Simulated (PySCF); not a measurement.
**UB2PLYP/STO-3G run of SnH2Cl (SMILES [Cl][SnH2])**

Aim: the vertical ionisation energy of SnH2Cl at UB2PLYP/STO-3G, from 2 runs. 

The calculation is run with PySCF 2.14.0.

7 further runs of the same task are left out: 1 that didn't finish, 6 set aside as unsound or not needed.

## (1) The molecule

SnH2Cl has 4 atoms, charge 0, and is taken as a doublet. SMILES: `[Cl][SnH2]`. The shape is that of a PBE0-D4/def2-TZVP optimisation.

Bond lengths: Cl1–Sn2 2.343 Å, Sn2–H3 1.723 Å, Sn2–H4 1.723 Å. Angles: Cl1–Sn2–H3 105.0°, Cl1–Sn2–H4 105.0°, H3–Sn2–H4 111.9°.

## (2) A single-point energy at UB2PLYP/STO-3G

Input file calc.py:

```python
# [Cl][SnH2]
from pyscf import gto, dft, mp

mol = gto.M(
    atom='''
Cl    -3.557598     0.752867    -1.105490
Sn     0.718096    -0.339395    -0.750410
H      0.779512    -2.834589     1.340950
H      2.164681     2.307356     0.476400
''',
    unit='bohr',
    basis='sto-3g',
    max_memory=1860,
    verbose=3,
    charge=0,
    spin=1,
)

mf = dft.UKS(mol, xc='0.53*HF + 0.47*B88, 0.73*LYP')
mf.conv_tol = 1e-10
mf.grids.level = 5
mf.kernel()
if not mf.converged:
    mf = mf.newton().run(mf.mo_coeff, mf.mo_occ)

pt = mp.MP2(mf, frozen=23).run()
etot = mf.e_tot + 0.27 * pt.e_corr
print('PT2 part  %.8f' % (0.27 * pt.e_corr))
print('E(%s) = %.9f' % ('B2PLYP', etot))
```

Launch:

```console
OMP_NUM_THREADS=1 python calc.py
```

The log of the run:

```text
WARN: HOMO -0.444221570242918 >= LUMO -0.44422157024293

converged SCF energy = -6421.07376211068  <S^2> = 0.75057125  2S+1 = 2.0005712
E(UMP2) = -6421.11497607808  E_corr = -0.0412139673993558
E(SCS-UMP2) = -6421.12133596808  E_corr = -0.047573857404715
PT2 part  -0.01112777
E(B2PLYP) = -6421.084889882
```

Wall time 8.4 s (1 thread of Arm Neoverse V2, shared host); peak memory 0.28 GiB.

## (3) The singlet cation at the same level

Input file geometry.xyz:

```xyz
4
ClH2Sn
Cl    -1.882600     0.398400    -0.585000
Sn     0.380000    -0.179600    -0.397100
H      0.412500    -1.500000     0.709600
H      1.145500     1.221000     0.252100
```

Input file calc.py:

```python
from pyscf import gto, dft, mp

mol = gto.Mole()
mol.atom = 'geometry.xyz'
mol.basis = 'sto-3g'
mol.max_memory = 1860
mol.verbose = 4
mol.spin = 0
mol.charge = 1
mol.build()

ks = dft.RKS(mol, xc='0.53*HF + 0.47*B88, 0.73*LYP')
ks.grids.level = 5
ks.conv_tol = 1e-10
ks.kernel()
if not ks.converged:
    ks = ks.newton().run(ks.mo_coeff, ks.mo_occ)

pt = mp.MP2(ks, frozen=23).run()
etot = ks.e_tot + 0.27 * pt.e_corr
print('PT2 part  %.8f' % (0.27 * pt.e_corr))
print('E(%s) = %.9f' % ('B2PLYP', etot))
```

Launch:

```console
OMP_NUM_THREADS=1 python calc.py
```

The log of the run:

```text
PySCF version 2.14.0

[INPUT] num. atoms = 4
[INPUT] num. electrons = 68
[INPUT] charge = 1
[INPUT] spin (= nelec alpha-beta = 2S) = 0
[INPUT] symmetry False subgroup None
[INPUT] Mole.unit = angstrom
[INPUT] Symbol           X                Y                Z      unit          X                Y                Z       unit  Magmom
[INPUT]  1 Cl    -1.882600000000   0.398400000000  -0.585000000000 AA   -3.557598402106   0.752866888027  -1.105489782871 Bohr   0.0
[INPUT]  2 Sn     0.380000000000  -0.179600000000  -0.397100000000 AA    0.718095927335  -0.339394811972  -0.750410244065 Bohr   0.0
[INPUT]  3 H      0.412500000000  -1.500000000000   0.709600000000 AA    0.779512026383  -2.834589186848   1.340949657991 Bohr   0.0
[INPUT]  4 H      1.145500000000   1.221000000000   0.252100000000 AA    2.164681275689   2.307355598094   0.476399956003 Bohr   0.0

nuclear repulsion = 228.427548592441
number of shells = 18
number of NR pGTOs = 114
number of NR cGTOs = 38
basis = sto-3g
ecp = {}

******** <class 'pyscf.dft.rks.RKS'> ********
method = RKS
initial guess = minao
damping factor = 0
level_shift factor = 0
DIIS = <class 'pyscf.scf.diis.CDIIS'>
diis_start_cycle = 1
diis_space = 8
diis_damp = 0
SCF conv_tol = 1e-10
SCF conv_tol_grad = None
SCF max_cycles = 50
direct_scf = True
direct_scf_tol = 1e-13
XC library pyscf.dft.libxc version 7.0.0
    S. Lehtola, C. Steigemann, M. J.T. Oliveira, and M. A.L. Marques.,  SoftwareX 7, 1–5 (2018)
XC functionals = 0.53*HF + 0.47*B88, 0.73*LYP
    A. D. Becke.,  Phys. Rev. A 38, 3098 (1988)
    C. Lee, W. Yang, and R. G. Parr.,  Phys. Rev. B 37, 785 (1988)
    B. Miehlich, A. Savin, H. Stoll, and H. Preuss.,  Chem. Phys. Lett. 157, 200 (1989)
radial grids:
    Treutler-Ahlrichs [JCP 102, 346 (1995); DOI:10.1063/1.469408] (M4) radial grids

becke partition: Becke, JCP 88, 2547 (1988); DOI:10.1063/1.454033
pruning grids: <function nwchem_prune>
grids dens level: 5
symmetrized grids: False
atomic radii adjust function: <function treutler_atomic_radii_adjust>
small_rho_cutoff = 0
Set gradient conv threshold to 1e-05
Initial guess from minao.
tot grids = 137136
init E= -6404.00461559014
  HOMO = -0.607959415591592  LUMO = -0.444221575383087  gap/eV = 4.45553
cycle= 1 E= -6420.80864611515  delta_E= -16.8  |g|= 0.252  |ddm|= 2.32
  HOMO = -0.466363782985142  LUMO = -0.300112751338978  gap/eV = 4.52392
cycle= 2 E= -6420.82866227741  delta_E= -0.02  |g|= 0.0844  |ddm|= 0.705
  HOMO = -0.533411772658447  LUMO = -0.291494327142705  gap/eV = 6.58291
cycle= 3 E= -6420.83262966171  delta_E= -0.00397  |g|= 0.035  |ddm|= 0.33
  HOMO = -0.517543141078644  LUMO = -0.297852349325996  gap/eV = 5.97809
cycle= 4 E= -6420.83352404882  delta_E= -0.000894  |g|= 0.00301  |ddm|= 0.105
  HOMO = -0.517918870097734  LUMO = -0.296562536524398  gap/eV = 6.02341
cycle= 5 E= -6420.83353259685  delta_E= -8.55e-06  |g|= 0.000724  |ddm|= 0.0104
  HOMO = -0.518025183261876  LUMO = -0.296635116787154  gap/eV = 6.02433
cycle= 6 E= -6420.83353345134  delta_E= -8.54e-07  |g|= 0.000142  |ddm|= 0.00399
  HOMO = -0.517987446154708  LUMO = -0.296651075727929  gap/eV = 6.02287
cycle= 7 E= -6420.83353350088  delta_E= -4.95e-08  |g|= 1.71e-05  |ddm|= 0.00118
  HOMO = -0.517988541698293  LUMO = -0.296648154071378  gap/eV = 6.02298
cycle= 8 E= -6420.83353350142  delta_E= -5.43e-10  |g|= 3.98e-06  |ddm|= 0.00011
  HOMO = -0.517987200033235  LUMO = -0.296648901967609  gap/eV = 6.02292
cycle= 9 E= -6420.83353350143  delta_E= -1.27e-11  |g|= 8.37e-07  |ddm|= 2.84e-05
  HOMO = -0.51798670762306  LUMO = -0.296649070153448  gap/eV = 6.02290
Extra cycle  E= -6420.83353350143  delta_E=    0  |g|= 3.2e-07  |ddm|= 3.43e-06
converged SCF energy = -6420.83353350143

******** <class 'pyscf.mp.mp2.RMP2'> ********
nocc = 11, nmo = 15
frozen orbitals 23
E(RMP2) = -6420.89932267548  E_corr = -0.0657891740500649
E(SCS-RMP2) = -6420.90680359576  E_corr = -0.0732700943315635
E_corr(same-spin) = -0.00655028599443965
E_corr(oppo-spin) = -0.0592388880556253
PT2 part  -0.01776308
E(B2PLYP) = -6420.851296578
```

Run time: 4.5 s. Hardware: 1 thread of Arm Neoverse V2, shared host; peak memory 0.27 GiB.

## (4) Summary of results

At UB2PLYP/STO-3G, 23 core orbitals frozen:

| quantity | value |
| --- | --- |
| doublet SnH2Cl: total energy | -6421.08489 Eh |
| doublet SnH2Cl: dipole moment (SCF part) | 3.57 D |
| doublet SnH2Cl: HOMO energy (SCF part's orbitals) (highest over α and β) | -4.90 eV |
| doublet SnH2Cl: LUMO energy (SCF part's orbitals) (lowest over α and β) | 0.97 eV |
| doublet SnH2Cl: ⟨S²⟩ | 0.751 |
| singlet cation: total energy | -6420.85130 Eh |
| singlet cation: HOMO energy (SCF part's orbitals) | -14.10 eV |
| singlet cation: LUMO energy (SCF part's orbitals) | -8.07 eV |
| singlet cation: HOMO–LUMO gap (SCF part's orbitals) | 6.02 eV |
| vertical ionisation energy (to the singlet cation) | 6.356 eV |

In words: The vertical ionisation energy comes to 6.36 eV (613 kJ/mol). Only the singlet of the ionised species was computed; a triplet could lie lower. In a minimal basis such a difference can be off by several eV, whatever the method. Mulliken charges (doublet SnH2Cl) run from -0.42 on Cl1 to +0.71 on Sn2. Relativity is left out (doublet SnH2Cl) although the molecule holds a heavy atom. Mulliken charges (singlet cation) run from -0.18 on Cl1 to +1.22 on Sn2; they depend strongly on the basis.
